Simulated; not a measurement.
**Mg3Ti: magnetic states**

Aim, for Mg3Ti: make a base run at the listed cell, then find which magnetic order is lowest.

Computed with an electronic-structure code (DFT PBE, scalar-relativistic, plane waves, PAW, unless a step's input says otherwise).

## Step 1: Starting point

The structure is orthorhombic, space group Pmm2 (No. 25). Conventional cell: a = 3.067 Å, b = 5.050 Å, c = 5.475 Å, α = 90.00°, β = 90.00°, γ = 90.00°. Mg (site symmetry mm2) has 8 Mg at 3.07 to 3.14 Å and 4 Ti at 3.12 to 3.15 Å as nearest neighbours. Mg (site symmetry mm2) has 8 Mg at 3.03 to 3.25 Å and 4 Ti at 3.07 Å as nearest neighbours. Mg (site symmetry mm2) is surrounded by 10 Mg at 3.03 to 3.25 Å and 2 Ti at 3.08 Å. Ti (site symmetry mm2) is surrounded by 2 Ti at 3.07 Å and 10 Mg at 3.07 to 3.15 Å.

As a file:

```cif
data_structure
_symmetry_space_group_name_H-M 'P 1'
_symmetry_Int_Tables_number 1
_cell_length_a 3.0674
_cell_length_b 5.0496
_cell_length_c 5.4746
_cell_angle_alpha 90.000
_cell_angle_beta 90.000
_cell_angle_gamma 90.000
_cell_volume 84.80
loop_
_atom_site_label
_atom_site_type_symbol
_atom_site_fract_x
_atom_site_fract_y
_atom_site_fract_z
_atom_site_occupancy
Mg1 Mg 0.00000 0.00000 0.66375 1
Mg2 Mg 0.00000 0.50000 0.32300 1
Mg3 Mg 0.50000 0.50000 0.84596 1
Ti1 Ti 0.50000 0.00000 0.16729 1
```

Source of the structure: the Materials Project (structure only). It is taken as it stands there.

## Step 2: Quick check of gap, pressure and forces

input.yaml

```yaml
crystal:
  lattice:
    - [3.067404, 0.0, 0.0]
    - [0.0, 5.049574, 0.0]
    - [0.0, 0.0, 5.474637]
  atoms:
    - { symbol: Mg, position: [0.0, 0.0, 0.663745] }
    - { symbol: Mg, position: [0.0, 0.5, 0.323003] }
    - { symbol: Mg, position: [0.5, 0.5, 0.845957] }
    - { symbol: Ti, position: [0.5, 0.0, 0.167295], spin: 1.0 }
basis:
  ecutwfc: 420
kpoints:
  mp_grid: { grid: [6, 4, 4] }
hamiltonian:
  xc: pbe
scf:
  occupations: { method: gaussian, width: 0.1 }
output:
  forces: true
  stress: true
  eigenvalues: true
  populations: true
magnetization:
  spin_polarized: true
```

On the command line:

```sh
dft run input.yaml --threads 1 --pin off --max-ram 2560MiB --backend cpu --events-out ev --progress --plain --runs-dir out
```

What it wrote, shortened:

```text
[...]
SCF converged after 13 iterations
Magnetization: 1.5934 μB (21.7967 up, 20.2033 down)
Absolute magnetization: 1.7064 μB (∫|ρ↑−ρ↓|, with the PAW one-centre terms)
Spin contamination: 0.0378 ħ² per cell (⟨S²⟩ above its minimum at these occupations)
Per-site moments (μB) at R_I (Å): [(0.024385476312030658, 1.26530415), (0.033698529539463756, 1.2493355555680772), (0.013451867744354265, 1.2493355555680772), (1.1394465240061382, 1.26530415)]
Free energy (F): -8270.373766 eV
[...]
E sigma→0 (E₀):  -8270.365815 eV
Entropy (-TS):   -0.015902 eV (-3.976 meV/atom)
Fermi energy:    7.183789 eV
[...]
--- Forces (eV/Å), atoms counted from 1 ---
  atom   1  Mg     0.00000000     0.00000000    -0.03182164
  atom   2  Mg     0.00000000     0.00000000     0.02744074
  atom   3  Mg     0.00000000     0.00000000     0.07330079
  atom   4  Ti     0.00000000     0.00000000    -0.06891790
[...]
--- Stress (GPa, compression-positive) ---
       -0.253031       0.000000       0.000000
        0.000000       0.367090       0.000000
        0.000000       0.000000      -0.026040
  P = ⅓ Tr σ = 0.0293 GPa (0.293 kbar)
--- Band table (eV; the first three rows and the last of 72) ---
[... band rows left out ...]
[...]
--- Löwdin populations: 4 sites ---
  site symbol       q [e]    m [muB]
     0     Mg      9.2819    -0.0209
     1     Mg      9.2988    -0.0174
     2     Mg      9.3399    -0.0109
     3     Ti     12.4575     1.4625
  spilling = 0.038616 (of n_electrons = 42.000000)
```

Run time: 17 s. Hardware: 1 thread of Arm Neoverse V2, shared host; peak memory 0.43 GiB.

Per atom:

| atom | moment in the atom's sphere (μB) | Löwdin electrons |
| --- | --- | --- |
| Mg1 | 0.02 | 9.28 |
| Mg2 | 0.03 | 9.30 |
| Mg3 | 0.01 | 9.34 |
| Ti4 | 1.14 | 12.46 |

The Löwdin counts miss 1.62 of the 42 electrons, which the atomic orbitals do not span, so they are no charges.

Read-out: pressure 0.0 GPa, largest force 0.07 eV/Å, gap on this mesh none (metal). By this gap the next run takes a mesh of 14×8×8.

## Step 3: The base run, for reference

Changes to input.yaml since step 2:

```diff
@@ -9,3 +9,3 @@
     - { symbol: Mg, position: [0.5, 0.5, 0.845957] }
-    - { symbol: Ti, position: [0.5, 0.0, 0.167295], spin: 1.0 }
+    - { symbol: Ti, position: [0.5, 0.0, 0.167295], spin: 1.25 }
 basis:
@@ -13,3 +13,3 @@
 kpoints:
-  mp_grid: { grid: [6, 4, 4] }
+  mp_grid: { grid: [14, 8, 8] }
 hamiltonian:
```

On the command line:

```sh
dft run input.yaml --threads 1 --pin off --max-ram 2560MiB --backend cpu --events-out ev --progress --plain --runs-dir out
```

What it wrote:

```text
Warning: RAYON_NUM_THREADS=1 ignored (pool sized by the plan → 1); use --threads N
Engine: dft, aarch64-unknown-linux-gnu
Pseudopotentials: kind: paw
Pseudopotential: Mg, paw, valence charge 10, recommended cutoff 420 eV (normal), Mg.paw
Pseudopotential: Ti, paw, valence charge 12, recommended cutoff 420 eV (normal), Ti.paw
Functional definition: PBE
  parameter kappa = 0.804
  parameter beta = 0.06672455060314922
  exchange = pbe_x(kappa = kappa, mu = beta*pi^2/3)
  correlation = pbe_c(beta = beta)
Crystal: 4 atoms, lattice volume = 84.797 Å³
Basis set: ecut = 420 eV, 1661 PW (Γ), exchange–correlation on 48×72×80 points (8 copies of the dense FFT grid, shifted against one another)
Bands: 26, of which v1, the nominal top of the filled ones, is band 21 counted from 1 (20 counted from 0)
Symmetry: 4 space group operations
Space group: Pmm2 (ITA 25), of the structure as read, at distance tolerance 4.4e-5 Å
Magnetic group: BNS 25.57 (UNI 155), of the structure as read, at distance tolerance 4.4e-5 Å
k-points: 200 of 896 (time reversal used)
Non-local potential: Mg, projectors of the file, l = 0: 3, l = 1: 2, l = 2: 1
Non-local potential: Ti, projectors of the file, l = 0: 3, l = 1: 2, l = 2: 3, l = 3: 1
PAW form: soft (Blöchl's): semilocal exchange-correlation on the pseudo side does not see the compensation charge
PAW one-centre angular grid: Mg, 110 points (default); XC on 64 Gauss nodes
PAW one-centre angular grid: Ti, 590 points (default); XC on 64 Gauss nodes
Initial density: superposition of atomic densities (chi_scale 0.1, normalization cell)
Starting moments: Σ|m| = 1.25 μB on 1 of 4 sites
Initial wavefunctions: pseudopotential atomic-orbital guess
Functional: x = pbe(κ = 0.804, μ = 0.2195149727645171), c = pbe(β = 0.06672455060314922)
SCF iter   1: F=—  HF=-8270.652950 eV  |F-HF|=—  |Δ(HF+E_count)|=         —  Δρ=1.82e-2 (↑1.82e-2 ↓1.55e-2)  dr2=1.57e0  dr2_m=1.24e-1  M=0.916 μB ∫|m|=0.968 μB  β_m=0.30  ethr=3.10e-3  ⟨swp⟩=4.9  Hψ=36815  notcnv=0
Mixer restart at iter 1: flushing history
preconditioner: auto → Kerker (q_TF=auto, 2.427 Å⁻¹)  [metal: Δε(μ)=0.005 eV  Ē_g=3.736 eV  σ=0.100 eV  W_gap=0.03  n_scr=20 (ndim 8)  ℏωp=12.8 eV  f_vac=0.000  D(μ)=3.74/eV (n_scr^D=38)]
spin=Collinear: Kerker preconditioning applied to the charge; magnetization (m = ρ↑ − ρ↓) channel mixes plain (no charge-response kernel on spin).
SCF iter   2: F=—  HF=-8270.572537 eV  |F-HF|=—  |Δ(HF+E_count)|=   8.04e-2  Δρ=1.24e-2 (↑1.24e-2 ↓1.10e-2)  dr2=1.19e0  dr2_m=4.00e-2  M=1.045 μB ∫|m|=1.103 μB  β_m=0.65  ethr=3.10e-3  ⟨swp⟩=1.0  Hψ=13612  notcnv=0  defer=2
SCF iter   3: F=—  HF=-8270.371723 eV  |F-HF|=—  |Δ(HF+E_count)|=   2.01e-1  Δρ=4.35e-3 (↑4.11e-3 ↓4.35e-3)  dr2=8.58e-2  dr2_m=5.28e-3  M=1.421 μB ∫|m|=1.512 μB  β_m=0.73  ethr=2.84e-3  ⟨swp⟩=2.4  Hψ=14461  notcnv=0  defer=90
SCF iter   4: F=—  HF=-8270.375165 eV  |F-HF|=—  |Δ(HF+E_count)|=   3.44e-3  Δρ=2.20e-3 (↑1.46e-3 ↓2.20e-3)  dr2=5.06e-3  dr2_m=1.94e-3  M=1.510 μB ∫|m|=1.620 μB  β_m=0.83  ethr=2.04e-4  ⟨swp⟩=2.0  Hψ=18642  notcnv=0  defer=116
SCF iter   5: F=—  HF=-8270.383359 eV  |F-HF|=—  |Δ(HF+E_count)|=   8.19e-3  Δρ=7.96e-4 (↑4.79e-4 ↓7.96e-4)  dr2=1.94e-3  dr2_m=8.33e-5  M=1.502 μB ∫|m|=1.619 μB  β_m=0.92  ethr=1.21e-5  ⟨swp⟩=2.0  Hψ=13359  notcnv=0  defer=116
SCF iter   6: F=—  HF=-8270.383134 eV  |F-HF|=—  |Δ(HF+E_count)|=   2.24e-4  Δρ=1.06e-3 (↑1.06e-3 ↓1.93e-4)  dr2=1.59e-3  dr2_m=2.23e-4  M=1.523 μB ∫|m|=1.646 μB  β_m=0.96  ethr=4.61e-6  ⟨swp⟩=2.0  Hψ=15439  notcnv=0  defer=116
SCF iter   7: F=—  HF=-8270.383520 eV  |F-HF|=—  |Δ(HF+E_count)|=   3.85e-4  Δρ=5.66e-4 (↑5.66e-4 ↓1.29e-4)  dr2=4.59e-4  dr2_m=7.84e-5  M=1.526 μB ∫|m|=1.650 μB  β_m=0.98  ethr=3.78e-6  ⟨swp⟩=2.0  Hψ=11662  notcnv=0  defer=116
SCF iter   8: F=—  HF=-8270.383507 eV  |F-HF|=—  |Δ(HF+E_count)|=   1.33e-5  Δρ=2.00e-4 (↑2.00e-4 ↓6.98e-5)  dr2=3.31e-5  dr2_m=1.34e-5  M=1.529 μB ∫|m|=1.653 μB  β_m=0.99  ethr=1.09e-6  ⟨swp⟩=2.0  Hψ=11853  notcnv=0  defer=116
SCF iter   9: F=—  HF=-8270.383507 eV  |F-HF|=—  |Δ(HF+E_count)|=   1.31e-7  Δρ=3.08e-5 (↑3.08e-5 ↓2.86e-5)  dr2=1.45e-7  dr2_m=6.37e-7  M=1.530 μB ∫|m|=1.655 μB  β_m=0.99  ethr=7.89e-8  ⟨swp⟩=2.0  Hψ=13699  notcnv=0  defer=116
SCF iter  10: F=—  HF=-8270.383507 eV  |F-HF|=—  |Δ(HF+E_count)|=   3.56e-7  Δρ=2.01e-5 (↑2.01e-5 ↓5.43e-6)  dr2=4.65e-7  dr2_m=1.13e-7  M=1.531 μB ∫|m|=1.656 μB  β_m=1.00  ethr=3.46e-10  ⟨swp⟩=2.5  Hψ=19379  notcnv=0  defer=116
SCF iter  11: F=—  HF=-8270.383507 eV  |F-HF|=—  |Δ(HF+E_count)|=   9.41e-8  Δρ=4.36e-6 (↑4.36e-6 ↓2.01e-6)  dr2=1.23e-8  dr2_m=7.28e-9  M=1.531 μB ∫|m|=1.657 μB  β_m=1.00  ethr=3.46e-10  ⟨swp⟩=2.0  Hψ=15555  notcnv=0  defer=116
SCF iter  12: F=-8270.383507 eV  HF=-8270.383507 eV  |F-HF|=4.58e-9  |Δ(HF+E_count)|=   3.24e-9  Δρ=1.18e-6 (↑1.18e-6 ↓5.46e-7)  dr2=4.97e-9  dr2_m=1.28e-10  M=1.532 μB ∫|m|=1.657 μB  ethr=2.93e-11  ⟨swp⟩=4.0  Hψ=32955  notcnv=0
SCF 1 converged in 12 iterations: F = -8270.383507 eV  dr2 = 4.97e-9
the search or the solves at the SCF's close seem to have found levels that the self-consistency loop had missed (the run counts 2). By its estimate they hold under 1e-12 electrons; where the run keeps them, the occupations were computed again with them
SCF converged after 12 iterations
Magnetization: 1.5315 μB (21.7658 up, 20.2342 down)
Absolute magnetization: 1.6580 μB (∫|ρ↑−ρ↓|, with the PAW one-centre terms)
Spin contamination: 0.0372 ħ² per cell (⟨S²⟩ above its minimum at these occupations)
Per-site moments (μB) at R_I (Å): [(0.02432472410891154, 1.26530415), (0.03124204551873788, 1.2493355555680772), (0.006535683308175265, 1.2493355555680772), (1.105868843972779, 1.26530415)]
Free energy (F): -8270.383507 eV
Harris-Foulkes:  -8270.383507 eV  (|F-HF|=4.58e-9)
Internal energy: -8270.366763 eV  (E = F + TS)
E sigma→0 (E₀):  -8270.375135 eV
Entropy (-TS):   -0.016744 eV (-4.186 meV/atom)
Fermi energy:    7.149738 eV
--- Per-component energies (eV) ---
  E_band       = -1245.768885
  E_kinetic    = 495.503584
  E_local      = -5723.910225  (includes V_loc(G=0)·N_el)
  E_nonlocal   = 296.883233
  E_hartree    = 2085.668322
  E_xc         = -182.216407
  E_vxc        = -231.202385  (∫ρ·V_xc dr)
  E_paw        = -1924.770792  (= ΣΔE_a)
  E_vpaw       = -254.377806  (= ΣTr[D̂ρ^β])
  E_aug_tail   = 0.000113  (compensation charges beyond the density's cutoff)
  E_ewald      = -3317.524592
  E_smearing   = -0.016744  (= −TS)
  E_closure    = 0.000000  (closes the sum)
  Σ components = -8270.383507   (vs F -8270.383507, Δ=0.00e0)
--- Forces (eV/Å), atoms counted from 1 ---
  atom   1  Mg     0.00000000     0.00000000    -0.03577523
  atom   2  Mg     0.00000000     0.00000000     0.03363888
  atom   3  Mg     0.00000000     0.00000000     0.06061529
  atom   4  Ti     0.00000000     0.00000000    -0.05847788
  max |Σ_I F_I| component: 1.05e-6 eV/Å
--- Stress (GPa, compression-positive) ---
       -0.019797       0.000000       0.000000
        0.000000      -0.035733       0.000000
        0.000000       0.000000       0.071007
  P = ⅓ Tr σ = 0.0052 GPa (0.052 kbar)
--- Band table (eV; the first three rows and the last of 400) ---
  k-point 0 ↑: bands = ["-68.5986", "-68.1684", "-68.1605", "-50.1925", "-35.3551", "-35.3548", "-35.3365", "-34.9397", "-34.9359", "-34.9211", "-34.9038", "-34.8909", "-34.8901", "-26.4898", "-26.4828", "-26.2790", "0.3562", "4.5295", "5.3585", "5.5585", "5.9244", "6.8310", "7.2444", "8.6832", "8.7298", "9.6102"]
  k-point 1 ↑: bands = ["-68.5986", "-68.1684", "-68.1605", "-50.1925", "-35.3550", "-35.3548", "-35.3365", "-34.9397", "-34.9359", "-34.9211", "-34.9039", "-34.8909", "-34.8901", "-26.4899", "-26.4828", "-26.2790", "0.4375", "3.9733", "5.3914", "5.9077", "5.9666", "6.8850", "7.4445", "8.6837", "8.7272", "9.5664"]
  k-point 2 ↑: bands = ["-68.5986", "-68.1684", "-68.1605", "-50.1925", "-35.3549", "-35.3548", "-35.3365", "-34.9397", "-34.9361", "-34.9211", "-34.9039", "-34.8909", "-34.8901", "-26.4901", "-26.4828", "-26.2790", "0.6797", "3.1210", "5.5177", "5.8719", "6.3339", "7.0220", "7.8252", "8.6848", "8.7211", "9.6596"]
  k-point 199 ↓: bands = ["-68.5970", "-68.1642", "-68.1551", "-49.2365", "-35.3854", "-35.3540", "-35.3291", "-34.9436", "-34.9433", "-34.9322", "-34.9275", "-34.8852", "-34.8733", "-25.5523", "-25.5340", "-25.5105", "5.6875", "5.9011", "6.4359", "6.4450", "6.7619", "6.8794", "7.7334", "7.7706", "8.6216", "9.6022"]
--- Löwdin populations: 4 sites ---
  site symbol       q [e]    m [muB]
     0     Mg      9.2843    -0.0206
     1     Mg      9.3009    -0.0178
     2     Mg      9.3476    -0.0174
     3     Ti     12.4482     1.4174
  spilling = 0.038545 (of n_electrons = 42.000000)
```

Run time: 91 s. Hardware: 1 thread of Arm Neoverse V2, shared host; peak memory 0.9 GiB.

Site by site:

| atom | moment in the atom's sphere (μB) | Löwdin electrons |
| --- | --- | --- |
| Mg1 | 0.02 | 9.28 |
| Mg2 | 0.03 | 9.30 |
| Mg3 | 0.01 | 9.35 |
| Ti4 | 1.11 | 12.45 |

The Löwdin counts miss 1.62 of the 42 electrons, which the atomic orbitals do not span, so they are no charges.

This run gives -2067.5938 eV/atom at zero smearing, pressure 0.01 GPa, largest force 0.061 eV/Å and no gap on the mesh. Site moments in spheres: Ti +1.11 μB; cell moment 1.53 μB.

## Step 4: Magnetic start: no spin polarisation

Changes to input.yaml since step 3:

```diff
@@ -9,3 +9,3 @@
     - { symbol: Mg, position: [0.5, 0.5, 0.845957] }
-    - { symbol: Ti, position: [0.5, 0.0, 0.167295], spin: 1.25 }
+    - { symbol: Ti, position: [0.5, 0.0, 0.167295] }
 basis:
@@ -18,2 +18,3 @@
   occupations: { method: gaussian, width: 0.1 }
+  lower_state_search: "off"
 output:
@@ -22,4 +23 @@
   eigenvalues: true
-  populations: true
-magnetization:
-  spin_polarized: true
```

On the command line:

```sh
dft run input.yaml --threads 1 --pin off --max-ram 2560MiB --backend cpu --events-out ev --progress --plain --runs-dir out
```

What it wrote, shortened:

```text
Warning: RAYON_NUM_THREADS=1 ignored (pool sized by the plan → 1); use --threads N
[...]
[... 4 set-up lines as earlier in the session ...]
[...]
Crystal: 4 atoms, lattice volume = 84.797 Å³
[...]
  atom   1  Mg     0.00000000     0.00000000    -0.03590235
  atom   2  Mg     0.00000000     0.00000000     0.02399810
  atom   3  Mg     0.00000000     0.00000000     0.03479426
  atom   4  Ti     0.00000000     0.00000000    -0.02287503
[...]
--- Stress (GPa, compression-positive) ---
       -0.380877       0.000000       0.000000
        0.000000      -1.332348       0.000000
        0.000000       0.000000       0.340522
  P = ⅓ Tr σ = -0.4576 GPa (-4.576 kbar)
--- Band table (eV; the first three rows and the last of 200) ---
[... band rows left out ...]
[...]
```

Run time: 25 s. Hardware: 1 thread of Arm Neoverse V2, shared host; peak memory 0.62 GiB.

Result: -2067.5721 eV/atom at zero smearing, pressure -0.46 GPa, largest force 0.036 eV/Å and no gap on the mesh.

[end of part 1 of 4]
